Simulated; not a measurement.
**Ga₂SeS: a line through a two-coordinate scan**

One line of a two-coordinate grid on Ga₂SeS (P-3m1, No. 164; 8 atoms in the cell): equal normal strain along x and y is varied, at amplitude of mode 4 (20 cm⁻¹) = −0.30 Å.

Method: DFT LDA, scalar-relativistic, plane waves, PAW.

3 further runs of the same task are left out: 3 set aside as unsound or not needed.

## (1) Starting point

Symmetry: P-3m1, No. 164, trigonal system. Conventional cell: a = 3.625 Å, b = 3.625 Å, c = 15.484 Å, α = 90.00°, β = 90.00°, γ = 120.00°. Around Ga (site symmetry 3m) lie 1 Ga at 2.41 Å and 3 Se at 2.41 Å. Around Ga (site symmetry 3m) lie 3 S at 2.33 Å and 1 Ga at 2.41 Å. Around Se (site symmetry 3m) lie 3 Ga at 2.41 Å. Around S (site symmetry 3m) lie 3 Ga at 2.33 Å.

Structure file:

```
Ga Se S
1.0
     3.62471    0.00000    0.00000
    -1.81235    3.13909    0.00000
     0.00000    0.00000   15.48387
Ga Se S
4 2 2
Direct
  0.33333 0.66667 0.32016
  0.66667 0.33333 0.67984
  0.66667 0.33333 0.83527
  0.33333 0.66667 0.16473
  0.66667 0.33333 0.39785
  0.33333 0.66667 0.60215
  0.33333 0.66667 0.90213
  0.66667 0.33333 0.09787
```

It goes back to an entry of the Materials Project, which need not be the stable form.

It is the result of an earlier relaxation at this level (volume 22.02 Å³/atom; gap on the mesh: 1.21 eV).

## (2) Plan of the line

The energy is mapped over a normal mode and a strain (zone-centre modes of the cell shown) (x along [1 0 0], y along [1 2 0], z along [0 0 1] of the conventional cell).

First coordinate, amplitude of mode 4 (20 cm⁻¹), largest displacement in the unstrained cell: 9 values from −0.60 Å. Second coordinate, equal normal strain along x and y: 7 values from −4.00 %.

Nothing else is relaxed (the pattern is fixed in fractional coordinates). Energies count from the relaxed high-symmetry cell. Points are written as (first, second).

The modes come from a phonon run on the reference cell, made beforehand.

Displacement patterns for an amplitude of 1 (Å):

```
atom      x1     y1     z1
 Ga1   1.000  0.000  0.000
 Ga2  -1.000  0.000  0.000
 Ga3  -0.949  0.000  0.000
 Ga4   0.949  0.000  0.000
 Se5   0.993  0.000  0.000
 Se6  -0.993  0.000  0.000
  S7  -0.937  0.000  0.000
  S8   0.937  0.000  0.000
```

## (3) Grid point (−0.30 Å, −4.00 %)

input.yaml

```yaml
crystal:
  lattice:
    - [3.4797184435, 0.0, 0.0]
    - [-1.7398592218, 3.0135245701, 0.0]
    - [0.0, 0.0, 15.4838738876]
  atoms:
    - { symbol: Ga, position: [0.2505680163, 0.6666666667, 0.3201595637] }
    - { symbol: Ga, position: [0.7494319837, 0.3333333333, 0.6798404363] }
    - { symbol: Ga, position: [0.745174382, 0.3333333333, 0.8352664845] }
    - { symbol: Ga, position: [0.254825618, 0.6666666667, 0.1647335155] }
    - { symbol: Se, position: [0.5845187358, 0.3333333333, 0.3978463794] }
    - { symbol: Se, position: [0.4154812642, 0.6666666667, 0.6021536206] }
    - { symbol: S, position: [0.4108497935, 0.6666666667, 0.9021282674] }
    - { symbol: S, position: [0.5891502065, 0.3333333333, 0.0978717326] }
basis:
  ecutwfc: 420
kpoints:
  mp_grid: { grid: [9, 9, 2] }
hamiltonian:
  xc: lda
scf:
  occupations: { method: gaussian, width: 0.05 }
output:
  forces: true
  stress: true
  eigenvalues: true
```

Command:

```console
$ dft run input.yaml --threads 2 --pin off --max-ram 4096MiB --backend cpu --events-out ev --progress --plain --runs-dir out
```

Standard output, cut to the lines that bear on the results:

```text
Warning: RAYON_NUM_THREADS=2 ignored (pool sized by the plan → 2); use --threads N
[...]
Pseudopotentials: kind: paw
Pseudopotential: Ga, paw, valence charge 13, recommended cutoff 420 eV (normal), Ga.paw
Pseudopotential: Se, paw, valence charge 16, recommended cutoff 420 eV (normal), Se.paw
Pseudopotential: S, paw, valence charge 6, recommended cutoff 420 eV (normal), S.paw
Functional definition: SPW92
[...]
Crystal: 8 atoms, lattice volume = 162.367 Å³
Basis set: ecut = 420 eV, 3165 PW (Γ)
Bands: 58, of which v1, the nominal top of the filled ones, is band 48 counted from 1 (47 counted from 0)
Symmetry: 2 space group operations
Space group: P-1 (ITA 2), of the structure as read, at distance tolerance 5.5e-5 Å
k-points: 82 of 162
[...]
SCF iter   1: F=—  HF=-27337.824828 eV  |F-HF|=—  |Δ(HF+E_count)|=         —  Δρ=6.25e-3  dr2=8.22e-2  ethr=1.77e-3  ⟨swp⟩=6.0  Hψ=19453  notcnv=0  defer=9
[...]
SCF iter   8: F=-27337.803216 eV  HF=-27337.803216 eV  |F-HF|=6.07e-8  |Δ(HF+E_count)|=   1.34e-8  Δρ=4.84e-6  dr2=5.32e-8  ethr=1.04e-10  ⟨swp⟩=4.3  Hψ=16879  notcnv=0
[...]
SCF converged after 8 iterations
Free energy (F): -27337.803216 eV
[...]
E sigma→0 (E₀):  -27337.803216 eV
Fermi energy:    8.787408 eV
[...]
--- Forces (eV/Å), atoms counted from 1 ---
  atom   1  Ga     0.03546999    -0.00018142    -0.76180546
  atom   2  Ga    -0.03546999     0.00018142     0.76180546
  atom   3  Ga    -0.03590292    -0.00084215    -0.71386828
  atom   4  Ga     0.03590292     0.00084215     0.71386828
  atom   5  Se     0.03373320    -0.02756424     0.68945833
  atom   6  Se    -0.03373320     0.02756424    -0.68945833
  atom   7  S     -0.00607345     0.03188060     0.64573768
  atom   8  S      0.00607345    -0.03188060    -0.64573768
[...]
--- Stress (GPa, compression-positive) ---
        9.210590      -0.103475       0.106813
       -0.103475       9.259248       0.001844
        0.106813       0.001844       3.804866
  P = ⅓ Tr σ = 7.4249 GPa (74.249 kbar)
--- Band table (eV; the first three rows and the last of 82) ---
[...]
```

It took 13 s on 2 threads of Intel Xeon 6975P-C (Granite Rapids), shared host; peak memory 0.92 GiB.

On the map this point reads 401 meV.

## (4) Point (−0.30 Å, −1.33 %)

input.yaml: that of step 3 with these lines changed.

```diff
@@ -2,4 +2,4 @@
   lattice:
-    - [3.4797184435, 0.0, 0.0]
-    - [-1.7398592218, 3.0135245701, 0.0]
+    - [3.5764981128, 0.0, 0.0]
+    - [-1.7882490564, 3.0973382222, 0.0]
     - [0.0, 0.0, 15.4838738876]
```

Command:

```console
$ dft run input.yaml --threads 2 --pin off --max-ram 4096MiB --backend cpu --events-out ev --progress --plain --runs-dir out
```

Standard output, cut to the lines that bear on the results:

```text
Warning: RAYON_NUM_THREADS=2 ignored (pool sized by the plan → 2); use --threads N
[...]
[... 5 set-up lines as earlier in the session ...]
[...]
Crystal: 8 atoms, lattice volume = 171.525 Å³
Basis set: ecut = 420 eV, 3309 PW (Γ)
Bands: 58, of which v1, the nominal top of the filled ones, is band 48 counted from 1 (47 counted from 0)
[... 1 set-up line as earlier in the session ...]
Space group: P-1 (ITA 2), of the structure as read, at distance tolerance 5.6e-5 Å
k-points: 82 of 162
[...]
SCF iter   1: F=—  HF=-27338.154594 eV  |F-HF|=—  |Δ(HF+E_count)|=         —  Δρ=6.08e-3  dr2=7.89e-2  ethr=1.77e-3  ⟨swp⟩=6.0  Hψ=19366  notcnv=0  defer=4
[...]
SCF iter   8: F=-27338.134146 eV  HF=-27338.134146 eV  |F-HF|=4.39e-9  |Δ(HF+E_count)|=   2.15e-7  Δρ=2.46e-6  dr2=1.20e-8  ethr=1.04e-10  ⟨swp⟩=5.3  Hψ=18150  notcnv=0
[...]
SCF converged after 8 iterations
Free energy (F): -27338.134146 eV
[...]
E sigma→0 (E₀):  -27338.134146 eV
Fermi energy:    8.125798 eV
[...]
--- Forces (eV/Å), atoms counted from 1 ---
  atom   1  Ga     0.03235470     0.00044357    -0.23461021
  atom   2  Ga    -0.03235470    -0.00044357     0.23461021
  atom   3  Ga    -0.03096804    -0.00151637    -0.22221417
  atom   4  Ga     0.03096804     0.00151637     0.22221417
  atom   5  Se     0.03239091    -0.02790810     0.17977205
  atom   6  Se    -0.03239091     0.02790810    -0.17977205
  atom   7  S     -0.00822277     0.03237392     0.16923250
  atom   8  S      0.00822277    -0.03237392    -0.16923250
[...]
--- Stress (GPa, compression-positive) ---
        2.659099      -0.119459       0.102656
       -0.119459       2.697569       0.001394
        0.102656       0.001394       1.278877
  P = ⅓ Tr σ = 2.2118 GPa (22.118 kbar)
--- Band table (eV; the first three rows and the last of 82) ---
[...]
```

Run time: 15 s. Hardware: 2 threads of Intel Xeon 6975P-C (Granite Rapids), shared host; peak memory 0.93 GiB.

On the map this point reads 70 meV.

## (5) Point (−0.30 Å, 0.00 %)

input.yaml: that of step 4 with these lines changed.

```diff
@@ -2,4 +2,4 @@
   lattice:
-    - [3.5764981128, 0.0, 0.0]
-    - [-1.7882490564, 3.0973382222, 0.0]
+    - [3.624706712, 0.0, 0.0]
+    - [-1.812353356, 3.1390880939, 0.0]
     - [0.0, 0.0, 15.4838738876]
```

Command:

```console
$ dft run input.yaml --threads 2 --pin off --max-ram 4096MiB --backend cpu --events-out ev --progress --plain --runs-dir out
```

Standard output, cut to the lines that bear on the results:

```text
[...]
SCF converged after 8 iterations
Free energy (F): -27338.172630 eV
[...]
E sigma→0 (E₀):  -27338.172630 eV
Fermi energy:    7.799442 eV
[...]
--- Forces (eV/Å), atoms counted from 1 ---
  atom   1  Ga     0.03083834     0.00075644    -0.01253011
  atom   2  Ga    -0.03083834    -0.00075644     0.01253011
  atom   3  Ga    -0.02875989    -0.00186671    -0.01506265
  atom   4  Ga     0.02875989     0.00186671     0.01506265
  atom   5  Se     0.03151849    -0.02791774    -0.03180692
  atom   6  Se    -0.03151849     0.02791774     0.03180692
  atom   7  S     -0.00909901     0.03249334    -0.02843477
  atom   8  S      0.00909901    -0.03249334     0.02843477
[...]
--- Stress (GPa, compression-positive) ---
        0.022536      -0.125084       0.101189
       -0.125084       0.055984       0.001055
        0.101189       0.001055       0.286912
  P = ⅓ Tr σ = 0.1218 GPa (1.218 kbar)
--- Band table (eV; the first three rows and the last of 82) ---
[...]
```

Run time: 14 s. Hardware: 2 threads of Intel Xeon 6975P-C (Granite Rapids), shared host; peak memory 0.95 GiB.

On the map this point reads 31 meV.

## (6) Grid point (−0.30 Å, 1.33 %)

input.yaml: that of step 5 with these lines changed.

```diff
@@ -2,4 +2,4 @@
   lattice:
-    - [3.624706712, 0.0, 0.0]
-    - [-1.812353356, 3.1390880939, 0.0]
+    - [3.6729153113, 0.0, 0.0]
+    - [-1.8364576556, 3.1808379655, 0.0]
     - [0.0, 0.0, 15.4838738876]
```

Command:

```console
$ dft run input.yaml --threads 2 --pin off --max-ram 4096MiB --backend cpu --events-out ev --progress --plain --runs-dir out
```

Standard output, cut to the lines that bear on the results:

```text
[...]
SCF converged after 8 iterations
Free energy (F): -27338.139224 eV
[...]
E sigma→0 (E₀):  -27338.139224 eV
Fermi energy:    7.387887 eV
[...]
--- Forces (eV/Å), atoms counted from 1 ---
  atom   1  Ga     0.02933086     0.00106917     0.18675930
  atom   2  Ga    -0.02933086    -0.00106917    -0.18675930
  atom   3  Ga    -0.02670962    -0.00223064     0.17126416
  atom   4  Ga     0.02670962     0.00223064    -0.17126416
  atom   5  Se     0.03052293    -0.02781508    -0.21903859
  atom   6  Se    -0.03052293     0.02781508     0.21903859
  atom   7  S     -0.00985921     0.03252314    -0.20366222
  atom   8  S      0.00985921    -0.03252314     0.20366222
[...]
--- Stress (GPa, compression-positive) ---
       -2.261183      -0.129353       0.100011
       -0.129353      -2.232671       0.000639
        0.100011       0.000639      -0.557873
  P = ⅓ Tr σ = -1.6839 GPa (-16.839 kbar)
--- Band table (eV; the first three rows and the last of 82) ---
[...]
```

Run time: 14 s. Hardware: 2 threads of Intel Xeon 6975P-C (Granite Rapids), shared host; peak memory 0.96 GiB.

On the map this point reads 65 meV.

## (7) Grid point (−0.30 Å, 2.67 %)

input.yaml: that of step 6 with these lines changed.

```diff
@@ -2,4 +2,4 @@
   lattice:
-    - [3.6729153113, 0.0, 0.0]
-    - [-1.8364576556, 3.1808379655, 0.0]
+    - [3.7214863812, 0.0, 0.0]
+    - [-1.8607431906, 3.222901746, 0.0]
     - [0.0, 0.0, 15.4838738876]
```

Command:

```console
$ dft run input.yaml --threads 2 --pin off --max-ram 4096MiB --backend cpu --events-out ev --progress --plain --runs-dir out
```

Standard output, cut to the lines that bear on the results:

```text
Warning: RAYON_NUM_THREADS=2 ignored (pool sized by the plan → 2); use --threads N
[...]
[... 5 set-up lines as earlier in the session ...]
[...]
Crystal: 8 atoms, lattice volume = 185.713 Å³
Basis set: ecut = 420 eV, 3651 PW (Γ)
Bands: 58, of which v1, the nominal top of the filled ones, is band 48 counted from 1 (47 counted from 0)
[... 1 set-up line as earlier in the session ...]
Space group: P-1 (ITA 2), of the structure as read, at distance tolerance 5.7e-5 Å
k-points: 82 of 162
[...]
SCF iter   1: F=—  HF=-27338.059589 eV  |F-HF|=—  |Δ(HF+E_count)|=         —  Δρ=5.85e-3  dr2=7.10e-2  ethr=1.77e-3  ⟨swp⟩=6.0  Hψ=18928  notcnv=0  defer=5
[...]
SCF iter   8: F=-27338.040975 eV  HF=-27338.040975 eV  |F-HF|=1.77e-8  |Δ(HF+E_count)|=   1.59e-7  Δρ=3.44e-6  dr2=2.83e-8  ethr=1.04e-10  ⟨swp⟩=8.5  Hψ=18326  notcnv=0
[...]
SCF converged after 8 iterations
Free energy (F): -27338.040975 eV
[...]
E sigma→0 (E₀):  -27338.040975 eV
Fermi energy:    6.980230 eV
[...]
--- Forces (eV/Å), atoms counted from 1 ---
  atom   1  Ga     0.02781321     0.00138441     0.36713450
  atom   2  Ga    -0.02781321    -0.00138441    -0.36713450
  atom   3  Ga    -0.02479527    -0.00260895     0.34060290
  atom   4  Ga     0.02479527     0.00260895    -0.34060290
  atom   5  Se     0.02940371    -0.02759201    -0.38552259
  atom   6  Se    -0.02940371     0.02759201     0.38552259
  atom   7  S     -0.01051749     0.03245982    -0.35993615
  atom   8  S      0.01051749    -0.03245982     0.35993615
[...]
--- Stress (GPa, compression-positive) ---
       -4.247476      -0.132407       0.099077
       -0.132407      -4.223823       0.000147
        0.099077       0.000147      -1.278419
  P = ⅓ Tr σ = -3.2499 GPa (-32.499 kbar)
--- Band table (eV; the first three rows and the last of 82) ---
[...]
```

Wall time 13 s (2 threads of Intel Xeon 6975P-C (Granite Rapids), shared host); peak memory 0.98 GiB.

That is 163 meV from the zero.

## (8) Point (−0.30 Å, 4.00 %)

input.yaml: that of step 7 with these lines changed.

```diff
@@ -2,4 +2,4 @@
   lattice:
-    - [3.7214863812, 0.0, 0.0]
-    - [-1.8607431906, 3.222901746, 0.0]
+    - [3.7696949805, 0.0, 0.0]
+    - [-1.8848474903, 3.2646516176, 0.0]
     - [0.0, 0.0, 15.4838738876]
```

Command:

```console
$ dft run input.yaml --threads 2 --pin off --max-ram 4096MiB --backend cpu --events-out ev --progress --plain --runs-dir out
```

Standard output, cut to the lines that bear on the results:

```text
[...]
SCF converged after 8 iterations
Free energy (F): -27337.886567 eV
[...]
E sigma→0 (E₀):  -27337.886567 eV
Fermi energy:    6.587454 eV
[...]
--- Forces (eV/Å), atoms counted from 1 ---
  atom   1  Ga     0.02630939     0.00169385     0.52829557
  atom   2  Ga    -0.02630939    -0.00169385    -0.52829557
  atom   3  Ga    -0.02303486    -0.00299511     0.49272822
  atom   4  Ga     0.02303486     0.00299511    -0.49272822
  atom   5  Se     0.02819703    -0.02724950    -0.53097632
  atom   6  Se    -0.02819703     0.02724950     0.53097632
  atom   7  S     -0.01107202     0.03230288    -0.49694530
  atom   8  S      0.01107202    -0.03230288     0.49694530
[...]
--- Stress (GPa, compression-positive) ---
       -5.943320      -0.134336       0.098357
       -0.134336      -5.924328      -0.000406
        0.098357      -0.000406      -1.879667
  P = ⅓ Tr σ = -4.5824 GPa (-45.824 kbar)
--- Band table (eV; the first three rows and the last of 82) ---
[...]
```

Wall time 14 s (2 threads of Intel Xeon 6975P-C (Granite Rapids), shared host); peak memory 1 GiB.

That is 317 meV from the zero.

## (9) Results

```
equal normal strain along x and y (%)  step  energy (meV)  slope (meV per %)  pressure (GPa)  band gap on the k-mesh (eV)  largest force on an atom (eV/Å)
                                −4.00     3           401               −195             7.4                         1.31                             0.76
                                −2.67     –           190               −123             4.6                         1.28                             0.49
                                −1.33     4            70                −58             2.2                         1.22                             0.24
                                 0.00     5            31                 −1             0.1                         1.17                             0.05
                                 1.33     6            65                 50            −1.7                         0.94                             0.22
                                 2.67     7           163                 96            −3.2                         0.72                             0.39
                                 4.00     8           317                136            −4.6                         0.52                             0.53
```

Energies count from the relaxed high-symmetry cell. Rows without a step come from runs not printed here or follow by symmetry. Slopes come from the forces (and the stress, where the cell changes), not from differences of energies.

In words: Along the line the energy is lowest at 0.00 %, 31 meV from the zero. Energies and slopes round the minimum, fitted together, put the minimum at 0.020 %, with a curvature of about 41 meV per %². The highest point computed, at −4.00 %, lies 369 meV above the lowest. This is one cut through a surface in two coordinates; the map's lowest point lies off it.

These are semilocal Kohn-Sham gaps, which aren't the measured quantity. Such gaps usually fall short of the measured ones.
